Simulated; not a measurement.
# Ga2HO (quartet): PBE, r2SCAN, PBE0, B3LYP, wB97M-V, B2PLYP, RPA-PBE over vertical spin and charge gaps and displaced geometries, cc-pVDZ

How well do these functionals follow the top wave-function level for Ga2HO (quartet) over vertical spin and charge gaps and displaced geometries?

The runs use an electronic-structure code, Gaussian basis; cc-pVDZ, all electrons in the functionals, frozen cores in the correlation of double hybrids and RPA.

To be run: PBE, r2SCAN, PBE0, B3LYP, wB97M-V, B2PLYP, RPA-PBE, at charge 0, quartet; charge 0, doublet; charge 0, sextet; charge 1, triplet; charge 1, quintet; displaced geometry v1; displaced geometry v2 (not every functional at every point).

31 further runs of the same task are left out: 2 for a known fault of the program, 13 that didn't finish, 16 set aside as unsound or not needed.

## 1. The system

The geometry is a PBE0/def2-TZVP stationary point (not a proven minimum). No spin-orbit coupling is included. The filled d shell of Ga may be among the frozen orbitals whatever the setting's name suggests; the logs give the count.

4 atoms, charge 0, spin multiplicity 4.

Atoms are counted from 1 here; the program's logs count them from 0.

Bond lengths: Ga1–Ga2 2.467 Å, Ga2–O3 1.827 Å, Ga2–H4 1.567 Å. Angles: Ga1–Ga2–O3 115.8°, Ga1–Ga2–H4 126.3°, O3–Ga2–H4 117.9°.

No dispersion term is added; wB97M-V holds VV10 nonlocal correlation. B3LYP takes the VWN-RPA correlation.

The geometry shown and the zero of energy belong to the point charge 0, quartet. The yardstick, UCCSDT(Q), and other wave-function levels (R restricted, U unrestricted, valence and pair active spaces) come from earlier runs.

## 2. PBE, charge 0, quartet

in.yaml

```yaml
crystal:
  periodic: [false, false, false]
  atoms:
    - {symbol: Ga, position_ang: [0.000000, -0.114355, 1.459178]}
    - {symbol: Ga, position_ang: [0.000000, 0.346183, -0.964476]}
    - {symbol: O, position_ang: [0.000000, -1.121199, -2.052561]}
    - {symbol: H, position_ang: [0.000000, 1.760793, -1.639351]}
basis:
  gaussian: {orbitals: cc-pVDZ}
magnetization: {spin_polarized: true, initial_magnetization: 3}
hamiltonian: {xc: {name: PBE}}
output: {orbitals: {seedname: orbitals}}
```

Launch:

```sh
dft run in.yaml --threads 1 --pin off --events-out ev --progress --plain --max-ram 2393MiB
```

Log, cut to the lines that bear on the results:

```text
Functional definition: PBE
  name "PBE"
  cite "Perdew, Burke & Ernzerhof, Phys. Rev. Lett. 77, 3865 (1996) doi:10.1103/PhysRevLett.77.3865"
  parent pbe
[...]
949 factors; their error is unknown
[...]
mean field -106796.36991297 eV, -3924.6942051222 hartree, gradient 7.9e-6 eV, S^2 3.754852; 13 other end points of the search recorded, 0 dependent functions left out
reference -106796.36995178 eV, -3924.6942065483 hartree; 37, 34 occupied and 36, 39 virtual orbitals, 949 factors
Total energy: -106796.36995178 eV, -3924.6942065483 hartree
```

Wall time 39 s (1 thread of Arm Neoverse N1, shared host).

From the report: ⟨S²⟩ of the determinant 3.755 (pure quartet: 3.75).

## 3. PBE, charge 0, sextet

Edit in.yaml of step 2 so:

```diff
@@ -9,3 +9,3 @@
   gaussian: {orbitals: cc-pVDZ}
-magnetization: {spin_polarized: true, initial_magnetization: 3}
+magnetization: {spin_polarized: true, initial_magnetization: 5}
 hamiltonian: {xc: {name: PBE}}
```

Same command.

Log, cut to the lines that bear on the results:

```text
Functional definition: PBE
  name "PBE"
  cite "Perdew, Burke & Ernzerhof, Phys. Rev. Lett. 77, 3865 (1996) doi:10.1103/PhysRevLett.77.3865"
  parent pbe
[...]
949 factors; their error is unknown
[...]
mean field -106792.17732400 eV, -3924.5401303194 hartree, gradient 1.5e-5 eV, S^2 8.755276; 10 other end points of the search recorded, 0 dependent functions left out
reference -106792.17736468 eV, -3924.5401318144 hartree; 38, 33 occupied and 35, 40 virtual orbitals, 949 factors
Total energy: -106792.17736468 eV, -3924.5401318144 hartree
```

Run time: 34 s. Hardware: 1 thread of Arm Neoverse N1, shared host.

From the report: ⟨S²⟩ of the determinant 8.755 (pure sextet: 8.75).

From charge 0, quartet: +4192.6 meV.

## 4. PBE, displaced geometry v1

in.yaml

```yaml
crystal:
  periodic: [false, false, false]
  atoms:
    - {symbol: Ga, position_ang: [-0.004090, -0.111449, 1.469801]}
    - {symbol: Ga, position_ang: [-0.004923, 0.332946, -0.965006]}
    - {symbol: O, position_ang: [0.043041, -1.075126, -2.095704]}
    - {symbol: H, position_ang: [-0.059736, 1.744052, -1.652692]}
basis:
  gaussian: {orbitals: cc-pVDZ}
magnetization: {spin_polarized: true, initial_magnetization: 3}
hamiltonian: {xc: {name: PBE}}
output: {orbitals: {seedname: orbitals}}
```

Same command.

Log, cut to the lines that bear on the results:

```text
Functional definition: PBE
  name "PBE"
  cite "Perdew, Burke & Ernzerhof, Phys. Rev. Lett. 77, 3865 (1996) doi:10.1103/PhysRevLett.77.3865"
  parent pbe
[...]
949 factors; their error is unknown
[...]
mean field -106796.35909915 eV, -3924.6938077215 hartree, gradient 1.3e-5 eV, S^2 3.754882; 8 other end points of the search recorded, 0 dependent functions left out
reference -106796.35913803 eV, -3924.6938091505 hartree; 37, 34 occupied and 36, 39 virtual orbitals, 949 factors
Total energy: -106796.35913803 eV, -3924.6938091505 hartree
```

Run time: 19 s. Hardware: 1 thread of Arm Neoverse N1, shared host.

From the report: ⟨S²⟩ of the determinant 3.755 (pure quartet: 3.75).

From charge 0, quartet: +10.8 meV.

## 5. PBE, displaced geometry v2

in.yaml

```yaml
crystal:
  periodic: [false, false, false]
  atoms:
    - {symbol: Ga, position_ang: [0.082534, -0.115116, 1.453523]}
    - {symbol: Ga, position_ang: [-0.082340, 0.353795, -0.958537]}
    - {symbol: O, position_ang: [-0.005720, -1.146010, -2.054803]}
    - {symbol: H, position_ang: [0.077389, 1.680712, -1.623379]}
basis:
  gaussian: {orbitals: cc-pVDZ}
magnetization: {spin_polarized: true, initial_magnetization: 3}
hamiltonian: {xc: {name: PBE}}
output: {orbitals: {seedname: orbitals}}
```

The command is unchanged.

Log, cut to the lines that bear on the results:

```text
Functional definition: PBE
  name "PBE"
  cite "Perdew, Burke & Ernzerhof, Phys. Rev. Lett. 77, 3865 (1996) doi:10.1103/PhysRevLett.77.3865"
  parent pbe
[...]
949 factors; their error is unknown
[...]
mean field -106796.30061768 eV, -3924.6916585672 hartree, gradient 7.5e-6 eV, S^2 3.754774; 8 other end points of the search recorded, 0 dependent functions left out
reference -106796.30065661 eV, -3924.6916599978 hartree; 37, 34 occupied and 36, 39 virtual orbitals, 949 factors
Total energy: -106796.30065661 eV, -3924.6916599978 hartree
```

Run time: 18 s. Hardware: 1 thread of Arm Neoverse N1, shared host.

From the report: ⟨S²⟩ of the determinant 3.755 (pure quartet: 3.75).

From charge 0, quartet: +69.3 meV.

## 6. r2SCAN, charge 0, quartet

in.yaml

```yaml
crystal:
  periodic: [false, false, false]
  atoms:
    - {symbol: Ga, position_ang: [0.000000, -0.114355, 1.459178]}
    - {symbol: Ga, position_ang: [0.000000, 0.346183, -0.964476]}
    - {symbol: O, position_ang: [0.000000, -1.121199, -2.052561]}
    - {symbol: H, position_ang: [0.000000, 1.760793, -1.639351]}
basis:
  gaussian: {orbitals: cc-pVDZ}
magnetization: {spin_polarized: true, initial_magnetization: 3}
hamiltonian: {xc: {name: r2SCAN}}
```

Launched as before.

Log, cut to the lines that bear on the results:

```text
Functional definition: r2SCAN
  name "r2SCAN"
  cite "Furness, Kaplan, Ning, Perdew & Sun, J. Phys. Chem. Lett. 11, 8208 (2020) doi:10.1021/acs.jpclett.0c02405"
  cite "Furness, Kaplan, Ning, Perdew & Sun, J. Phys. Chem. Lett. 11, 9248 (2020) doi:10.1021/acs.jpclett.0c03077"
  parent r2scan
[...]
949 factors; their error is unknown
[...]
mean field -106812.77303249 eV, -3925.2970086460 hartree, gradient 1.3e-5 eV, S^2 3.762071; 10 other end points of the search recorded, 0 dependent functions left out
reference -106812.77304783 eV, -3925.2970092099 hartree; 37, 34 occupied and 36, 39 virtual orbitals, 949 factors
Total energy: -106812.77304783 eV, -3925.2970092099 hartree
```

Wall time 81 s (1 thread of Arm Neoverse N1, shared host).

From the report: ⟨S²⟩ of the determinant 3.762 (pure quartet: 3.75).

## 7. r2SCAN, charge 0, sextet

Edit in.yaml of step 6 so:

```diff
@@ -9,3 +9,3 @@
   gaussian: {orbitals: cc-pVDZ}
-magnetization: {spin_polarized: true, initial_magnetization: 3}
+magnetization: {spin_polarized: true, initial_magnetization: 5}
 hamiltonian: {xc: {name: r2SCAN}}
```

The command is unchanged.

Log, cut to the lines that bear on the results:

```text
Functional definition: r2SCAN
  name "r2SCAN"
  cite "Furness, Kaplan, Ning, Perdew & Sun, J. Phys. Chem. Lett. 11, 8208 (2020) doi:10.1021/acs.jpclett.0c02405"
  cite "Furness, Kaplan, Ning, Perdew & Sun, J. Phys. Chem. Lett. 11, 9248 (2020) doi:10.1021/acs.jpclett.0c03077"
  parent r2scan
[...]
949 factors; their error is unknown
[...]
mean field -106808.71472717 eV, -3925.1478686763 hartree, gradient 7.5e-6 eV, S^2 8.761472; 12 other end points of the search recorded, 0 dependent functions left out
reference -106808.71474290 eV, -3925.1478692546 hartree; 38, 33 occupied and 35, 40 virtual orbitals, 949 factors
Total energy: -106808.71474290 eV, -3925.1478692546 hartree
```

It took 88 s on 1 thread of Arm Neoverse N1, shared host.

From the report: ⟨S²⟩ of the determinant 8.761 (pure sextet: 8.75).

From charge 0, quartet: +4058.3 meV.

## 8. r2SCAN, displaced geometry v1

in.yaml

```yaml
crystal:
  periodic: [false, false, false]
  atoms:
    - {symbol: Ga, position_ang: [-0.004090, -0.111449, 1.469801]}
    - {symbol: Ga, position_ang: [-0.004923, 0.332946, -0.965006]}
    - {symbol: O, position_ang: [0.043041, -1.075126, -2.095704]}
    - {symbol: H, position_ang: [-0.059736, 1.744052, -1.652692]}
basis:
  gaussian: {orbitals: cc-pVDZ}
magnetization: {spin_polarized: true, initial_magnetization: 3}
hamiltonian: {xc: {name: r2SCAN}}
output: {forces: true}
```

The command is unchanged.

Log:

```text
Functional definition: r2SCAN
  name "r2SCAN"
  cite "Furness, Kaplan, Ning, Perdew & Sun, J. Phys. Chem. Lett. 11, 8208 (2020) doi:10.1021/acs.jpclett.0c02405"
  cite "Furness, Kaplan, Ning, Perdew & Sun, J. Phys. Chem. Lett. 11, 9248 (2020) doi:10.1021/acs.jpclett.0c03077"
  parent r2scan
  parameter k0 = 0.174
  parameter k1 = 0.065
  parameter a1 = 4.9479
  exchange = r2scan_x(k0 = k0, k1 = k1, a1 = a1)
  correlation = r2scan_c
949 factors; their error is unknown
mean field evaluation 1: about -106804.5522 eV, gradient 4.0e1 eV
mean field evaluation 2: about -106595.6289 eV, gradient 1.2e2 eV
mean field evaluation 4: about -106810.0344 eV, gradient 2.0e1 eV
mean field evaluation 8: about -106812.7906 eV, gradient 1.8e-1 eV
mean field evaluation 16: about -106812.7636 eV, gradient 2.6e-3 eV
mean field evaluation 32: about -106812.7636 eV, gradient 7.2e-6 eV
mean field -106812.76359324 eV, -3925.2966617602 hartree, gradient 7.1e-6 eV, S^2 3.762152; 8 other end points of the search recorded, 0 dependent functions left out
the calculation of the forces begins
reference -106812.76360859 eV, -3925.2966623242 hartree; 37, 34 occupied and 36, 39 virtual orbitals, 949 factors
Total energy: -106812.76360859 eV, -3925.2966623242 hartree
Atom 0 at    -0.004090    -0.111449     1.469801 Å, force     0.003135     0.024243    -0.130280 eV/Å
Atom 1 at    -0.004923     0.332946    -0.965006 Å, force    -0.030255     0.506453     0.491787 eV/Å
Atom 2 at     0.043041    -1.075126    -2.095704 Å, force     0.021381    -0.510908    -0.391087 eV/Å
Atom 3 at    -0.059736     1.744052    -1.652692 Å, force     0.005739    -0.019787     0.029580 eV/Å
Dipole moment:    -0.007350     0.202582     0.445303 e Å
```

Run time: 60 s. Hardware: 1 thread of Arm Neoverse N1, shared host.

From the report: ⟨S²⟩ of the determinant 3.762 (pure quartet: 3.75).

From charge 0, quartet: +9.4 meV.

## 9. r2SCAN, displaced geometry v2

in.yaml

```yaml
crystal:
  periodic: [false, false, false]
  atoms:
    - {symbol: Ga, position_ang: [0.082534, -0.115116, 1.453523]}
    - {symbol: Ga, position_ang: [-0.082340, 0.353795, -0.958537]}
    - {symbol: O, position_ang: [-0.005720, -1.146010, -2.054803]}
    - {symbol: H, position_ang: [0.077389, 1.680712, -1.623379]}
basis:
  gaussian: {orbitals: cc-pVDZ}
magnetization: {spin_polarized: true, initial_magnetization: 3}
hamiltonian: {xc: {name: r2SCAN}}
output: {forces: true}
```

The command is unchanged.

Log:

```text
Functional definition: r2SCAN
  name "r2SCAN"
  cite "Furness, Kaplan, Ning, Perdew & Sun, J. Phys. Chem. Lett. 11, 8208 (2020) doi:10.1021/acs.jpclett.0c02405"
  cite "Furness, Kaplan, Ning, Perdew & Sun, J. Phys. Chem. Lett. 11, 9248 (2020) doi:10.1021/acs.jpclett.0c03077"
  parent r2scan
  parameter k0 = 0.174
  parameter k1 = 0.065
  parameter a1 = 4.9479
  exchange = r2scan_x(k0 = k0, k1 = k1, a1 = a1)
  correlation = r2scan_c
949 factors; their error is unknown
mean field evaluation 1: about -106806.0122 eV, gradient 3.6e1 eV
mean field evaluation 2: about -106616.5421 eV, gradient 1.2e2 eV
mean field evaluation 4: about -106812.1548 eV, gradient 8.9e0 eV
mean field evaluation 8: about -106812.7424 eV, gradient 9.9e-2 eV
mean field evaluation 16: about -106812.7140 eV, gradient 4.1e-3 eV
mean field evaluation 32: about -106812.7140 eV, gradient 8.3e-6 eV
mean field -106812.71403189 eV, -3925.2948404141 hartree, gradient 8.3e-6 eV, S^2 3.761903; 8 other end points of the search recorded, 0 dependent functions left out
the calculation of the forces begins
reference -106812.71404727 eV, -3925.2948409792 hartree; 37, 34 occupied and 36, 39 virtual orbitals, 949 factors
Total energy: -106812.71404727 eV, -3925.2948409792 hartree
Atom 0 at     0.082534    -0.115116     1.453523 Å, force    -0.069714     0.000603    -0.035400 eV/Å
Atom 1 at    -0.082340     0.353795    -0.958537 Å, force     0.151251    -1.298544     0.359405 eV/Å
Atom 2 at    -0.005720    -1.146010    -2.054803 Å, force    -0.092533     0.256959     0.197757 eV/Å
Atom 3 at     0.077389     1.680712    -1.623379 Å, force     0.010996     1.040982    -0.521762 eV/Å
Dipole moment:    -0.014419     0.252708     0.432881 e Å
```

It took 60 s on 1 thread of Arm Neoverse N1, shared host.

From the report: ⟨S²⟩ of the determinant 3.762 (pure quartet: 3.75).

From charge 0, quartet: +59.0 meV.

## 10. PBE0, charge 0, quartet

in.yaml

```yaml
crystal:
  periodic: [false, false, false]
  atoms:
    - {symbol: Ga, position_ang: [0.000000, -0.114355, 1.459178]}
    - {symbol: Ga, position_ang: [0.000000, 0.346183, -0.964476]}
    - {symbol: O, position_ang: [0.000000, -1.121199, -2.052561]}
    - {symbol: H, position_ang: [0.000000, 1.760793, -1.639351]}
basis:
  gaussian: {orbitals: cc-pVDZ}
magnetization: {spin_polarized: true, initial_magnetization: 3}
hamiltonian: {xc: {name: PBE0}}
output: {orbitals: {seedname: orbitals}}
```

Launched as before.

Log, cut to the lines that bear on the results:

```text
Functional definition: PBE0
  name "PBE0"
  cite "Adamo & Barone, J. Chem. Phys. 110, 6158 (1999) doi:10.1063/1.478522"
  cite "Perdew, Burke & Ernzerhof, Phys. Rev. Lett. 77, 3865 (1996) doi:10.1103/PhysRevLett.77.3865"
  parent pbe
[...]
817 factors; integrals over basis functions are off by at most 7.4e-4 eV
[...]
mean field -106798.47507786 eV, -3924.7715685050 hartree, gradient 7.9e-6 eV, S^2 3.758735; 4 other end points of the search recorded, 0 dependent functions left out
reference -106798.47510708 eV, -3924.7715695788 hartree; 37, 34 occupied and 36, 39 virtual orbitals, 817 factors
Total energy: -106798.47510708 eV, -3924.7715695788 hartree
```

Wall time 18 s (1 thread of Arm Neoverse N1, shared host); peak memory 0.25 GiB.

From the report: ⟨S²⟩ of the determinant 3.759 (pure quartet: 3.75).

## 11. PBE0, charge 0, sextet

Edit in.yaml of step 10 so:

```diff
@@ -9,3 +9,3 @@
   gaussian: {orbitals: cc-pVDZ}
-magnetization: {spin_polarized: true, initial_magnetization: 3}
+magnetization: {spin_polarized: true, initial_magnetization: 5}
 hamiltonian: {xc: {name: PBE0}}
```

The command is unchanged.

Log, cut to the lines that bear on the results:

```text
Functional definition: PBE0
  name "PBE0"
  cite "Adamo & Barone, J. Chem. Phys. 110, 6158 (1999) doi:10.1063/1.478522"
  cite "Perdew, Burke & Ernzerhof, Phys. Rev. Lett. 77, 3865 (1996) doi:10.1103/PhysRevLett.77.3865"
  parent pbe
[...]
817 factors; integrals over basis functions are off by at most 7.4e-4 eV
[...]
mean field -106794.18165241 eV, -3924.6137880300 hartree, gradient 1.4e-5 eV, S^2 8.760520; 4 other end points of the search recorded, 0 dependent functions left out
reference -106794.18168260 eV, -3924.6137891393 hartree; 38, 33 occupied and 35, 40 virtual orbitals, 817 factors
Total energy: -106794.18168260 eV, -3924.6137891393 hartree
```

It took 16 s on 1 thread of Arm Neoverse N1, shared host.

From the report: ⟨S²⟩ of the determinant 8.761 (pure sextet: 8.75).

From charge 0, quartet: +4293.4 meV.

## 12. PBE0, displaced geometry v1

in.yaml

```yaml
crystal:
  periodic: [false, false, false]
  atoms:
    - {symbol: Ga, position_ang: [-0.004090, -0.111449, 1.469801]}
    - {symbol: Ga, position_ang: [-0.004923, 0.332946, -0.965006]}
    - {symbol: O, position_ang: [0.043041, -1.075126, -2.095704]}
    - {symbol: H, position_ang: [-0.059736, 1.744052, -1.652692]}
basis:
  gaussian: {orbitals: cc-pVDZ}
magnetization: {spin_polarized: true, initial_magnetization: 3}
hamiltonian: {xc: {name: PBE0}}
output: {forces: true, orbitals: {seedname: orbitals}}
```

Launched as before.

Log:

```text
Functional definition: PBE0
  name "PBE0"
  cite "Adamo & Barone, J. Chem. Phys. 110, 6158 (1999) doi:10.1063/1.478522"
  cite "Perdew, Burke & Ernzerhof, Phys. Rev. Lett. 77, 3865 (1996) doi:10.1103/PhysRevLett.77.3865"
  parent pbe
  parameter a = 0.25
  parameter kappa = 0.804
  parameter beta = 0.06672455060314922
  exchange = (1 - a)*pbe_x(kappa = kappa, mu = beta*pi^2/3) + a*exact_x
  correlation = pbe_c(beta = beta)
817 factors; integrals over basis functions are off by at most 7.5e-4 eV
mean field evaluation 1: about -106792.1346 eV, gradient 3.4e1 eV
mean field evaluation 2: about -106636.9371 eV, gradient 1.2e2 eV
mean field evaluation 4: about -106798.2638 eV, gradient 4.2e0 eV
mean field evaluation 8: about -106798.4562 eV, gradient 5.4e-1 eV
mean field evaluation 16: about -106798.4638 eV, gradient 1.1e-2 eV
mean field evaluation 32: about -106798.4638 eV, gradient 5.2e-5 eV
mean field -106798.46380320 eV, -3924.7711541687 hartree, gradient 8.4e-6 eV, S^2 3.758748; 6 other end points of the search recorded, 0 dependent functions left out
the calculation of the forces begins
reference -106798.46383241 eV, -3924.7711552424 hartree; 37, 34 occupied and 36, 39 virtual orbitals, 817 factors
Total energy: -106798.46383241 eV, -3924.7711552424 hartree
Atom 0 at    -0.004090    -0.111449     1.469801 Å, force     0.003189     0.009016    -0.026576 eV/Å
Atom 1 at    -0.004923     0.332946    -0.965006 Å, force    -0.031220     0.539213     0.429717 eV/Å
Atom 2 at     0.043041    -1.075126    -2.095704 Å, force     0.024399    -0.590672    -0.431934 eV/Å
Atom 3 at    -0.059736     1.744052    -1.652692 Å, force     0.003631     0.042443     0.028793 eV/Å
Dipole moment:    -0.007401     0.211787     0.448508 e Å
```

It took 25 s on 1 thread of Arm Neoverse N1, shared host; peak memory 0.25 GiB.

From the report: ⟨S²⟩ of the determinant 3.759 (pure quartet: 3.75).

From charge 0, quartet: +11.3 meV.

## 13. PBE0, displaced geometry v2

in.yaml

```yaml
crystal:
  periodic: [false, false, false]
  atoms:
    - {symbol: Ga, position_ang: [0.082534, -0.115116, 1.453523]}
    - {symbol: Ga, position_ang: [-0.082340, 0.353795, -0.958537]}
    - {symbol: O, position_ang: [-0.005720, -1.146010, -2.054803]}
    - {symbol: H, position_ang: [0.077389, 1.680712, -1.623379]}
basis:
  gaussian: {orbitals: cc-pVDZ}
magnetization: {spin_polarized: true, initial_magnetization: 3}
hamiltonian: {xc: {name: PBE0}}
output: {forces: true, orbitals: {seedname: orbitals}}
```

Launched as before.

Log:

```text
Functional definition: PBE0
  name "PBE0"
  cite "Adamo & Barone, J. Chem. Phys. 110, 6158 (1999) doi:10.1063/1.478522"
  cite "Perdew, Burke & Ernzerhof, Phys. Rev. Lett. 77, 3865 (1996) doi:10.1103/PhysRevLett.77.3865"
  parent pbe
  parameter a = 0.25
  parameter kappa = 0.804
  parameter beta = 0.06672455060314922
  exchange = (1 - a)*pbe_x(kappa = kappa, mu = beta*pi^2/3) + a*exact_x
  correlation = pbe_c(beta = beta)
817 factors; integrals over basis functions are off by at most 6.3e-4 eV
mean field evaluation 1: about -106793.3995 eV, gradient 3.0e1 eV
mean field evaluation 2: about -106662.7283 eV, gradient 1.2e2 eV
mean field evaluation 4: about -106798.3174 eV, gradient 2.8e0 eV
mean field evaluation 8: about -106798.4071 eV, gradient 3.6e-1 eV
mean field evaluation 16: about -106798.4099 eV, gradient 6.8e-3 eV
mean field evaluation 32: about -106798.4099 eV, gradient 7.7e-5 eV
mean field -106798.40992417 eV, -3924.7691741511 hartree, gradient 4.3e-7 eV, S^2 3.758668; 6 other end points of the search recorded, 0 dependent functions left out
the calculation of the forces begins
reference -106798.40995337 eV, -3924.7691752239 hartree; 37, 34 occupied and 36, 39 virtual orbitals, 817 factors
Total energy: -106798.40995337 eV, -3924.7691752239 hartree
Atom 0 at     0.082534    -0.115116     1.453523 Å, force    -0.065373    -0.013582     0.069932 eV/Å
Atom 1 at    -0.082340     0.353795    -0.958537 Å, force     0.147869    -1.342104     0.287371 eV/Å
Atom 2 at    -0.005720    -1.146010    -2.054803 Å, force    -0.097259     0.218855     0.184523 eV/Å
Atom 3 at     0.077389     1.680712    -1.623379 Å, force     0.014763     1.136831    -0.541826 eV/Å
Dipole moment:    -0.019924     0.267282     0.440135 e Å
```

Wall time 34 s (1 thread of Arm Neoverse N1, shared host); peak memory 0.26 GiB.

From the report: ⟨S²⟩ of the determinant 3.759 (pure quartet: 3.75).

From charge 0, quartet: +65.2 meV.

(Part 1 of 3 ends here.)
